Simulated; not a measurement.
# MoS₂: a line through a two-coordinate scan, part 2 of 2

One line of a two-coordinate grid on MoS₂ (R-3m, No. 166; 9 atoms in the cell): opening across the cut is varied, at slide along a1 + a2 (5.334 Å) = 0.8.

DFT PBEsol+D3(BJ), scalar-relativistic, plane waves, PAW. The steps go on from the part before.

### 7 The run at (0.8, 2.80 Å)

The COD entry's cell or inner coordinates are ideal or old and differ from later refinements, so a difference from it is no clean test against experiment.

input.yaml

```yaml
crystal:
  lattice:
    - [-3.0798097231, 0.0, 0.0]
    - [-1.5399048616, -2.667193459, 0.0]
    - [-3.6957716678, -2.1337547672, 20.1911508765]
  atoms:
    - { symbol: Mo, position: [0.5518462502, 0.5518462502, 0.1435255206] }
    - { symbol: Mo, position: [0.4258060429, -0.5741939571, 0.7177424464] }
    - { symbol: Mo, position: [-0.0111738535, -0.0111738535, 0.4306339835] }
    - { symbol: S, position: [0.0286925281, 0.0286925281, 0.7974676732] }
    - { symbol: S, position: [0.5917126318, -0.4082873682, 0.5103592103] }
    - { symbol: S, position: [0.1547327354, 0.1547327354, 0.2232507474] }
    - { symbol: S, position: [0.3859396613, 0.3859396613, 0.3509087567] }
    - { symbol: S, position: [0.9489597649, -0.0510402351, 0.0638002938] }
    - { symbol: S, position: [-0.1770804423, -0.1770804423, 0.6380172196] }
basis:
  ecutwfc: 420
kpoints:
  mp_grid: { grid: [14, 14, 3] }
hamiltonian:
  xc: pbesol
  pseudopotentials: { kind: paw, paw: { folder: soft_1 } }
  dispersion: d3bj
scf:
  occupations: { method: gaussian, width: 0.15 }
output:
  forces: true
  stress: true
  eigenvalues: true
```

On the command line:

```console
$ dft run input.yaml --threads 4 --pin off --max-ram 8192MiB --backend cpu --events-out ev --progress --plain --runs-dir out
```

Standard output:

```text
Warning: <dir> the record states the generating functional pbe (its physics header spells it `PBE`), which answers neither for hamiltonian.xc's functional nor for the pbesol family's — results may be inconsistent (PPs are generated against a specific XC)
Warning: <dir> the record states the generating functional pbe (its physics header spells it `PBE`), which answers neither for hamiltonian.xc's functional nor for the pbesol family's — results may be inconsistent (PPs are generated against a specific XC)
Warning: RAYON_NUM_THREADS=4 ignored (pool sized by the plan → 4); use --threads N
Engine: dft, aarch64-unknown-linux-gnu
Pseudopotentials: kind: paw
Pseudopotential: Mo, paw, valence charge 14, recommended cutoff 420 eV (normal), <dir>
Pseudopotential: S, paw, valence charge 6, recommended cutoff 420 eV (normal), <dir>
Functional definition: PBEsol
  exchange = pbesol_x
  correlation = pbesol_c
Crystal: 9 atoms, lattice volume = 165.859 Å³
Basis set: ecut = 420 eV, 3231 PW (Γ), exchange–correlation on 48×48×288 points (8 copies of the dense FFT grid, shifted against one another)
Bands: 48, of which v1, the nominal top of the filled ones, is band 39 counted from 1 (38 counted from 0)
Symmetry: 4 space group operations
Space group: C2/m (ITA 12), of the structure as read, at distance tolerance 5.5e-5 Å
k-points: 162 of 588
Non-local potential: Mo, projectors of the file, l = 0: 3, l = 1: 2, l = 2: 2, l = 3: 1
Non-local potential: S, projectors of the file, l = 0: 2, l = 1: 2, l = 2: 1
PAW form: soft (Blöchl's): semilocal exchange-correlation on the pseudo side does not see the compensation charge
PAW frozen core: Mo, regenerated for the run's functional, and the local potential with it (the file was generated under x = pbe(κ = 0.804, μ = 0.2195149727645171), c = pbe(β = 0.06672455060314922))
PAW frozen core: S, regenerated for the run's functional, and the local potential with it (the file was generated under x = pbe(κ = 0.804, μ = 0.2195149727645171), c = pbe(β = 0.06672455060314922))
PAW one-centre angular grid: Mo, 590 points (default); XC on 64 Gauss nodes
PAW one-centre angular grid: S, 110 points (default); XC on 64 Gauss nodes
Initial density: superposition of atomic densities (neutral atoms: chi_scale 0, normalization atom)
Initial wavefunctions: pseudopotential atomic-orbital guess
Functional: x = pbesol(κ = 0.804, μ = 0.12345679012345678), c = pbesol(β = 0.046)
SCF iter   1: F=—  HF=-20015.477148 eV  |F-HF|=—  |Δ(HF+E_count)|=         —  Δρ=8.38e-2  dr2=1.82e1  ethr=3.10e-3  ⟨swp⟩=9.0  Hψ=39954  notcnv=0
preconditioner: auto → LDOS  [metal: Δε(μ)=0.077 eV  Ē_g=8.465 eV  σ=0.150 eV  W_gap=0.28  n_scr=32 (ndim 8)  ℏωp=21.2 eV  f_vac=0.117  D(μ)=2.59/eV (n_scr^D=10)  β→1.0]
SCF iter   2: F=—  HF=-20014.839195 eV  |F-HF|=—  |Δ(HF+E_count)|=   6.38e-1  Δρ=8.56e-2  dr2=1.96e1  ethr=3.10e-3  ⟨swp⟩=4.3  Hψ=21905  notcnv=0  defer=346
SCF iter   3: F=—  HF=-20011.451980 eV  |F-HF|=—  |Δ(HF+E_count)|=    3.39e0  Δρ=1.09e-2  dr2=4.35e-1  ethr=3.10e-3  ⟨swp⟩=3.8  Hψ=18731  notcnv=0  defer=394
SCF iter   4: F=—  HF=-20011.400679 eV  |F-HF|=—  |Δ(HF+E_count)|=   5.13e-2  Δρ=2.87e-3  dr2=6.60e-2  ethr=5.58e-4  ⟨swp⟩=2.1  Hψ=12139  notcnv=0  defer=384
SCF iter   5: F=—  HF=-20011.387557 eV  |F-HF|=—  |Δ(HF+E_count)|=   1.31e-2  Δρ=7.70e-4  dr2=3.33e-3  ethr=8.46e-5  ⟨swp⟩=2.0  Hψ=10904  notcnv=0  defer=384
SCF iter   6: F=—  HF=-20011.387171 eV  |F-HF|=—  |Δ(HF+E_count)|=   3.86e-4  Δρ=1.97e-4  dr2=1.66e-4  ethr=4.27e-6  ⟨swp⟩=2.3  Hψ=12157  notcnv=0  defer=384
SCF iter   7: F=—  HF=-20011.387163 eV  |F-HF|=—  |Δ(HF+E_count)|=   8.44e-6  Δρ=7.79e-5  dr2=2.00e-5  ethr=2.12e-7  ⟨swp⟩=2.2  Hψ=11216  notcnv=0  defer=384
SCF iter   8: F=—  HF=-20011.387279 eV  |F-HF|=—  |Δ(HF+E_count)|=   1.16e-4  Δρ=1.45e-5  dr2=3.92e-7  ethr=2.56e-8  ⟨swp⟩=2.1  Hψ=11281  notcnv=0  defer=384
SCF iter   9: F=—  HF=-20011.387279 eV  |F-HF|=—  |Δ(HF+E_count)|=   5.94e-8  Δρ=6.43e-6  dr2=1.02e-7  ethr=1.28e-10  ⟨swp⟩=15.1  Hψ=44420  notcnv=0
SCF iter  10: F=-20011.387279 eV  HF=-20011.387279 eV  |F-HF|=6.77e-10  |Δ(HF+E_count)|=   8.51e-9  Δρ=1.00e-6  dr2=2.40e-9  ethr=1.28e-10  ⟨swp⟩=5.0  Hψ=26910  notcnv=0
SCF 1 converged in 10 iterations: F = -20011.387279 eV  dr2 = 2.40e-9
SCF converged after 10 iterations
Free energy (F): -20011.387279 eV
Harris-Foulkes:  -20011.387279 eV  (|F-HF|=6.77e-10)
Internal energy: -20011.367387 eV  (E = F + TS)
E sigma→0 (E₀):  -20011.377333 eV
Entropy (-TS):   -0.019892 eV (-2.210 meV/atom)
Fermi energy:    10.439744 eV
--- Per-component energies (eV) ---
  E_band       = -515.830590
  E_kinetic    = 1909.347944
  E_local      = -10795.296347  (includes V_loc(G=0)·N_el)
  E_nonlocal   = 658.971731
  E_hartree    = 4704.911938
  E_xc         = -1057.502604
  E_vxc        = -1158.308525  (∫ρ·V_xc dr)
  E_paw        = -13016.500320  (= ΣΔE_a)
  E_vpaw       = -540.372597  (= ΣTr[D̂ρ^β])
  E_aug_tail   = 0.000126  (compensation charges beyond the density's cutoff)
  E_ewald      = -2412.966134
  E_disp       = -3.333317  (pairwise vdW)
  E_core_change = 0.999596  (= ΣΔE_core)
  E_smearing   = -0.019892  (= −TS)
  E_closure    = 0.000000  (closes the sum)
  Σ components = -20011.387279   (vs F -20011.387279, Δ=0.00e0)
--- Forces (eV/Å), atoms counted from 1 ---
  atom   1  Mo    -0.00003514    -0.00002029    -0.04715257
  atom   2  Mo     0.00003514     0.00002029     0.04715257
  atom   3  Mo     0.00000000     0.00000000     0.00000000
  atom   4  S     -0.00002538    -0.00001465     0.09419009
  atom   5  S      0.00000105     0.00000061     0.02421323
  atom   6  S      0.00000131     0.00000076     0.09141604
  atom   7  S     -0.00000105    -0.00000061    -0.02421323
  atom   8  S      0.00002538     0.00001465    -0.09419009
  atom   9  S     -0.00000131    -0.00000076    -0.09141604
  max |Σ_I F_I| component: 0.00e0 eV/Å
--- Stress (GPa, compression-positive) ---
        0.073257      -0.000071      -0.000148
       -0.000071       0.073339      -0.000085
       -0.000148      -0.000085      -0.030768
  P = ⅓ Tr σ = 0.0386 GPa (0.386 kbar)
--- Band table (eV; the first three rows and the last of 162) ---
  k-point 0: bands = ["-51.0855", "-51.0855", "-51.0355", "-25.2554", "-25.2554", "-25.2127", "-25.0116", "-25.0116", "-25.0116", "-25.0116", "-24.9598", "-24.9598", "-5.0409", "-4.8245", "-4.5203", "-3.8936", "-3.5087", "-3.1978", "3.0535", "3.6274", "4.3163", "6.2743", "6.7981", "6.7981", "6.8058", "6.8058", "6.8452", "6.8452", "7.2034", "8.3485", "8.8592", "9.6862", "9.6862", "9.6882", "9.6882", "9.7319", "9.7319", "9.9210", "10.3356", "10.5154", "10.5155", "10.6247", "10.6247", "10.7272", "10.7272", "13.7878", "13.7879", "13.8958"]
  k-point 1: bands = ["-51.0855", "-51.0855", "-51.0355", "-25.2554", "-25.2554", "-25.2127", "-25.0116", "-25.0116", "-25.0116", "-25.0116", "-24.9598", "-24.9598", "-5.0408", "-4.8250", "-4.5196", "-3.8947", "-3.5075", "-3.1983", "3.0561", "3.6191", "4.3256", "6.2549", "6.7981", "6.7981", "6.8058", "6.8058", "6.8452", "6.8452", "7.2425", "8.2841", "8.9107", "9.6862", "9.6862", "9.6882", "9.6882", "9.7319", "9.7319", "9.9060", "10.3402", "10.5155", "10.5155", "10.6246", "10.6246", "10.7272", "10.7272", "13.7877", "13.7878", "13.8961"]
  k-point 2: bands = ["-51.0827", "-51.0827", "-51.0327", "-25.2502", "-25.2502", "-25.2074", "-25.0380", "-25.0380", "-25.0176", "-25.0176", "-24.9862", "-24.9658", "-4.9513", "-4.7371", "-4.4310", "-3.8475", "-3.4711", "-3.1701", "3.1643", "3.7262", "4.4228", "5.8748", "6.3554", "6.5376", "6.8488", "6.8593", "6.9008", "7.1642", "7.5696", "8.4645", "8.8522", "9.1780", "9.2252", "9.3006", "9.3654", "9.3932", "9.4503", "9.8349", "10.0215", "10.7407", "10.7927", "10.8057", "10.8920", "10.9735", "10.9968", "13.5038", "13.6040", "13.7066"]
  k-point 161: bands = ["-51.0275", "-51.0275", "-50.9775", "-25.5259", "-25.5259", "-25.4746", "-25.1482", "-25.1482", "-25.1304", "-25.1304", "-25.1053", "-25.0787", "-3.0368", "-2.9505", "-2.8568", "-2.1696", "-2.0492", "-1.9591", "2.9386", "3.0858", "3.1965", "4.5179", "4.5344", "4.7704", "5.1386", "5.5092", "5.8149", "6.4320", "6.4947", "6.5791", "7.5620", "7.5813", "7.7311", "7.9127", "8.1387", "8.3102", "8.8693", "9.0828", "9.2921", "12.0542", "12.0543", "12.1042", "12.3938", "12.5585", "12.7513", "13.6696", "14.0236", "14.3755"]
```

Wall time 20 s (4 threads of Arm Neoverse V2, shared host); peak memory 1.1 GiB.

On the map this point reads 51.1 meV/Å².

### 8 Results

The summary covers parts 1 to 2.

```
opening across the cut (Å)  step  energy (meV/Å²)  slope (meV/Å² per Å)  pressure (GPa)  largest force on an atom (eV/Å)
                     −0.25     –             64.7                  −154            1.91                             1.31
                      0.00     3             35.4                   −83            0.99                             0.78
                      0.35     4             19.5                   −15            0.17                             0.21
                      0.80     5             21.5                    17           −0.21                             0.12
                      1.50     6             35.0                    18           −0.18                             0.14
                      2.80     7             51.1                     8            0.04                             0.09
```

Energies count from the perfect crystal. Rows without a step come from runs not printed here or follow by symmetry. Slopes come from the forces (and the stress, where the cell changes), not from differences of energies.

The lowest point of the line is at 0.35 Å, 19.5 meV/Å² from the zero. Energies and slopes round the minimum, fitted together, put the minimum at 0.490 Å, with a curvature of about 88 meV/Å² per Å². The highest point computed, at −0.25 Å, lies 45.2 meV/Å² above the lowest. This is one cut through a surface in two coordinates; the map's lowest point lies off it. A rigid map gives upper bounds: relaxing the other coordinates can only lower a point.
